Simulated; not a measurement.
# The arsenic atom (quartet): density functionals in aug-cc-pVDZ, part 2 of 2

Gaussian basis; aug-cc-pVDZ, all electrons in the functionals, frozen cores in the correlation of double hybrids and RPA. The steps go on from the part before.

### Step 15. wB97M-V (unrestricted)

Contents of in.yaml:

```yaml
crystal:
  periodic: [false, false, false]
  atoms:
    - {symbol: As, position_ang: [0.000000, 0.000000, 0.000000]}
basis:
  gaussian: {orbitals: aug-cc-pVDZ}
magnetization: {spin_polarized: true, initial_magnetization: 3}
hamiltonian: {xc: {name: wB97M-V}}
output: {orbitals: {seedname: orbitals}}
```

Started as:

```bash
dft run in.yaml --threads 1 --pin off --events-out ev --progress --plain --max-ram 2393MiB
```

What it wrote:

```text
Functional definition: wB97M-V
  name "wB97M-V"
  cite "Mardirossian & Head-Gordon, J. Chem. Phys. 144, 214110 (2016) doi:10.1063/1.4952647"
  cite "Becke, J. Chem. Phys. 107, 8554 (1997) doi:10.1063/1.475007"
  cite "Vydrov & Van Voorhis, J. Chem. Phys. 133, 244103 (2010) doi:10.1063/1.3521275"
  # Of w^i u^j: cxij and so on, Table III.
  parameter omega = 0.3/bohr
  parameter cx = 0.15
  parameter cx01 = 1.007
  parameter cx10 = 0.259
  parameter css00 = 0.443
  parameter css04 = -1.437
  parameter css10 = -4.535
  parameter css20 = -3.390
  parameter css43 = 4.278
  parameter cos00 = 1.000
  parameter cos10 = 1.358
  parameter cos20 = 2.924
  parameter cos21 = -8.812
  parameter cos60 = -1.390
  parameter cos61 = 9.142
  parameter b = 6.0
  parameter c = 0.01
  gx(w, u) = 1 - cx + cx01*u + cx10*w
  gss(w, u) = css00 + css04*u^4 + css10*w + css20*w^2 + css43*w^4*u^3
  gos(w, u) = cos00 + cos10*w + (cos20 + cos21*u)*w^2 + (cos60 + cos61*u)*w^6
  exchange = spin_sum(e_x_unif_sr(omega)*gx(b97_w, b97_u_x)) + cx*exact_x_sr(omega) + exact_x_lr(omega)
  correlation = spin_sum(e_c_pw_mod_same_spin*gss(b97_w, b97_u_same))
      + integral(e_c_pw_mod_opposite_spin*gos(b97_w_opposite, b97_u_opposite)) + vv10(b, c)
239 factors; integrals over basis functions are off by at most 1.8e-4 eV
77 factors; integrals over basis functions are off by at most 4.6e-5 eV
mean field evaluation 1: about -60835.5012 eV, gradient 1.5e0 eV
mean field evaluation 2: about -60835.5250 eV, gradient 3.8e-1 eV
mean field evaluation 4: about -60835.5275 eV, gradient 1.1e-1 eV
mean field evaluation 8: about -60835.5275 eV, gradient 2.9e-4 eV
mean field -60835.52752488 eV, -2235.6644007376 hartree, gradient 2.4e-5 eV, S^2 3.750394; 0 other end points of the search recorded, 0 dependent functions left out
reference -60835.52756989 eV, -2235.6644023917 hartree; 18, 15 occupied and 18, 21 virtual orbitals, 239 factors
Total energy: -60835.52756989 eV, -2235.6644023917 hartree
```

Wall time 0.81 s (1 thread of AMD EPYC 9R45, shared host).

From the report: ⟨S²⟩ of the determinant 3.750 (pure quartet: 3.75).

### Step 16. HSE06 (unrestricted)

in.yaml: that of step 15 with these lines changed.

```diff
@@ -7,3 +7,2 @@
 magnetization: {spin_polarized: true, initial_magnetization: 3}
-hamiltonian: {xc: {name: wB97M-V}}
-output: {orbitals: {seedname: orbitals}}
+hamiltonian: {xc: {name: HSE06}}
```

Launched as before.

What it wrote:

```text
Functional definition: HSE06
  name "HSE06"
  cite "Heyd, Scuseria & Ernzerhof, J. Chem. Phys. 118, 8207 (2003) doi:10.1063/1.1564060"
  cite "Krukau, Vydrov, Izmaylov & Scuseria, J. Chem. Phys. 125, 224106 (2006) doi:10.1063/1.2404663"
  cite "Heyd & Scuseria, J. Chem. Phys. 120, 7274 (2004) doi:10.1063/1.1668634"
  cite "Ernzerhof & Perdew, J. Chem. Phys. 109, 3313 (1998) doi:10.1063/1.476928"
  cite "Perdew, Burke & Ernzerhof, Phys. Rev. Lett. 77, 3865 (1996) doi:10.1103/PhysRevLett.77.3865"
  parent pbe
  parameter a = 0.25
  parameter omega = 0.11/bohr
  # The whole range is PBE's own exchange, as in plane waves. The composition of these papers is wPBEh.
  exchange = pbe_x - a*pbe_x_sr(omega) + a*exact_x_sr(omega)
  correlation = pbe_c
239 factors; integrals over basis functions are off by at most 1.8e-4 eV
26 factors; integrals over basis functions are off by at most 3.7e-5 eV
mean field evaluation 1: about -60831.4557 eV, gradient 2.4e0 eV
mean field evaluation 2: about -60831.5046 eV, gradient 1.2e0 eV
mean field evaluation 4: about -60831.5138 eV, gradient 1.7e-1 eV
mean field evaluation 8: about -60831.5139 eV, gradient 5.2e-6 eV
mean field -60831.51386710 eV, -2235.5169015348 hartree, gradient 5.3e-6 eV, S^2 3.750463; 0 other end points of the search recorded, 0 dependent functions left out
reference -60831.51392035 eV, -2235.5169034918 hartree; 18, 15 occupied and 18, 21 virtual orbitals, 239 factors
Total energy: -60831.51392035 eV, -2235.5169034918 hartree
```

Wall time 0.3 s (1 thread of AMD EPYC 9R45, shared host).

From the report: ⟨S²⟩ of the determinant 3.750 (pure quartet: 3.75).

### Step 17. B2PLYP (unrestricted)

in.yaml: that of step 16 with these lines changed.

```diff
@@ -7,2 +7,3 @@
 magnetization: {spin_polarized: true, initial_magnetization: 3}
-hamiltonian: {xc: {name: HSE06}}
+hamiltonian: {xc: {name: B2PLYP}}
+correlation: {electrons: outside_noble_gas}
```

Same command.

What it wrote:

```text
Functional definition: B2PLYP
  name "B2PLYP"
  cite "Grimme, J. Chem. Phys. 124, 034108 (2006) doi:10.1063/1.2148954"
  cite "Becke, Phys. Rev. A 38, 3098 (1988) doi:10.1103/PhysRevA.38.3098"
  cite "Lee, Yang & Parr, Phys. Rev. B 37, 785 (1988) doi:10.1103/PhysRevB.37.785"
  parameter a = 0.53
  parameter c = 0.27
  exchange = (1 - a)*b88_x + a*exact_x
  correlation = (1 - c)*lyp_c + c*(mp2_os + mp2_ss)
239 factors; integrals over basis functions are off by at most 1.8e-4 eV
mean field evaluation 1: about -60826.9883 eV, gradient 2.1e0 eV
mean field evaluation 2: about -60826.9895 eV, gradient 2.1e0 eV
mean field evaluation 4: about -60827.0285 eV, gradient 1.8e-1 eV
mean field evaluation 8: about -60827.0287 eV, gradient 7.1e-5 eV
mean field -60827.02872664 eV, -2235.3520756632 hartree, gradient 8.3e-6 eV, S^2 3.750495; 0 other end points of the search recorded, 0 dependent functions left out
14 core orbitals not correlated: weight in the atoms' cores, before any rotation towards them, 1.000 or more for the frozen orbitals, at most 0.000 for the correlated occupied ones
reference -60827.02883926 eV, -2235.3520798018 hartree; 4, 1 occupied and 18, 21 virtual orbitals, 239 factors
second order -1.92257371 eV of doubles, -0.00000000 eV of singles
Total energy: -60827.54793416 eV, -2235.3711561876 hartree
```

Run time: 0.27 s. Hardware: 1 thread of AMD EPYC 9R45, shared host.

From the report: ⟨S²⟩ of the determinant 3.750 (pure quartet: 3.75).

### Step 18. PBE-QIDH (unrestricted)

in.yaml: that of step 17 with these lines changed.

```diff
@@ -7,3 +7,3 @@
 magnetization: {spin_polarized: true, initial_magnetization: 3}
-hamiltonian: {xc: {name: B2PLYP}}
+hamiltonian: {xc: {name: PBE-QIDH}}
 correlation: {electrons: outside_noble_gas}
```

Launched as before.

What it wrote:

```text
Functional definition: PBE-QIDH
  name "PBE-QIDH"
  cite "Brémond, Sancho-García, Pérez-Jiménez & Adamo, J. Chem. Phys. 141, 031101 (2014) doi:10.1063/1.4890314"
  cite "Perdew, Burke & Ernzerhof, Phys. Rev. Lett. 77, 3865 (1996) doi:10.1103/PhysRevLett.77.3865"
  parameter a = 3^(-1/3)
  parameter c = 1/3
  exchange = (1 - a)*pbe_x + a*exact_x
  correlation = (1 - c)*pbe_c + c*(mp2_os + mp2_ss)
239 factors; integrals over basis functions are off by at most 1.8e-4 eV
mean field evaluation 1: about -60820.6565 eV, gradient 2.5e0 eV
mean field evaluation 2: about -60820.6579 eV, gradient 2.5e0 eV
mean field evaluation 4: about -60820.7128 eV, gradient 1.9e-1 eV
mean field evaluation 8: about -60820.7131 eV, gradient 1.9e-4 eV
mean field -60820.71308833 eV, -2235.1199802361 hartree, gradient 8.3e-7 eV, S^2 3.750615; 0 other end points of the search recorded, 0 dependent functions left out
14 core orbitals not correlated: weight in the atoms' cores, before any rotation towards them, 1.000 or more for the frozen orbitals, at most 0.000 for the correlated occupied ones
reference -60820.71310445 eV, -2235.1199808283 hartree; 4, 1 occupied and 18, 21 virtual orbitals, 239 factors
second order -1.77475230 eV of doubles, -0.00000000 eV of singles
Total energy: -60821.30468854 eV, -2235.1417211430 hartree
```

It took 0.27 s on 1 thread of AMD EPYC 9R45, shared host.

From the report: ⟨S²⟩ of the determinant 3.751 (pure quartet: 3.75).

### Step 19. RPA-PBE

Contents of in.yaml:

```yaml
crystal:
  periodic: [false, false, false]
  atoms:
    - {symbol: As, position_ang: [0.000000, 0.000000, 0.000000]}
basis:
  gaussian: {orbitals: aug-cc-pVDZ}
magnetization: {spin_polarized: true, initial_magnetization: 3}
hamiltonian: {xc: {name: PBE}}
correlation: {method: rpa, electrons: outside_noble_gas}
```

Same command.

What it wrote:

```text
Functional definition: PBE
  name "PBE"
  cite "Perdew, Burke & Ernzerhof, Phys. Rev. Lett. 77, 3865 (1996) doi:10.1103/PhysRevLett.77.3865"
  parent pbe
  parameter kappa = 0.804
  parameter beta = 0.06672455060314922
  exchange = pbe_x(kappa = kappa, mu = beta*pi^2/3)
  correlation = pbe_c(beta = beta)
239 factors; integrals over basis functions are off by at most 1.8e-4 eV
mean field evaluation 1: about -60829.4886 eV, gradient 2.9e0 eV
mean field evaluation 2: about -60829.4885 eV, gradient 2.9e0 eV
mean field evaluation 4: about -60829.5723 eV, gradient 4.4e-1 eV
mean field evaluation 8: about -60829.5730 eV, gradient 1.0e-4 eV
mean field -60829.57302831 eV, -2235.4455770249 hartree, gradient 2.9e-7 eV, S^2 3.750422; 0 other end points of the search recorded, 0 dependent functions left out
14 core orbitals not correlated: weight in the atoms' cores, before any rotation towards them, 1.000 or more for the frozen orbitals, at most 0.000 for the correlated occupied ones
reference -60794.55564408 eV, -2234.1587118901 hartree; 4, 1 occupied and 18, 21 virtual orbitals, 239 factors
Total energy: -60797.67464678 eV, -2234.2733331251 hartree
```

It took 0.27 s on 1 thread of AMD EPYC 9R45, shared host.

From the report: ⟨S²⟩ of the determinant 3.750 (pure quartet: 3.75).

### Step 20. Side by side

| functional | energy (eV) | ⟨S²⟩ | time |
| --- | --- | --- | --- |
| SPW92 | -60748.7099 | 3.750 | 0.15 s |
| PBE | -60829.5731 | 3.750 | 0.24 s |
| BLYP | -60840.0802 | 3.750 | 0.24 s |
| revPBE | -60834.0238 | 3.751 | 0.24 s |
| r2SCAN | -60838.4962 | 3.751 | 0.51 s |
| B97M-V | -60827.3718 | 3.752 | 0.81 s |
| PBE0 | -60831.4509 | 3.750 | 0.24 s |
| B3LYP | -60839.8734 | 3.750 | 0.27 s |
| r2SCANh | -60838.4083 | 3.751 | 0.48 s |
| r2SCAN0 | -60838.2839 | 3.751 | 0.48 s |
| BHLYP | -60838.5508 | 3.750 | 0.24 s |
| CAM-B3LYP | -60842.0883 | 3.750 | 0.3 s |
| wB97X-V | -60832.9294 | 3.750 | 0.69 s |
| wB97M-V | -60835.5276 | 3.750 | 0.81 s |
| HSE06 | -60831.5139 | 3.750 | 0.3 s |
| B2PLYP | -60827.5479 | 3.750 | 0.27 s |
| PBE-QIDH | -60821.3047 | 3.751 | 0.27 s |
| RPA-PBE | -60797.6746 | 3.750 | 0.27 s |

Orbital levels of the runs that wrote orbitals: PBE HOMO -5.96, LUMO -3.65 eV; PBE0 HOMO -7.14, LUMO -2.63 eV; wB97M-V HOMO -9.13, LUMO -0.92 eV.

### Step 21. Results

This closing draws on all 2 parts.

```
                quantity                        value
spread of total energies                      93.4 eV
       quickest, slowest  SPW92 0.15 s, B97M-V 0.81 s
```

Total energies of different functionals can't be ranked; only differences within one functional count. These atomic energies are the zero for atomisation energies at the same level.
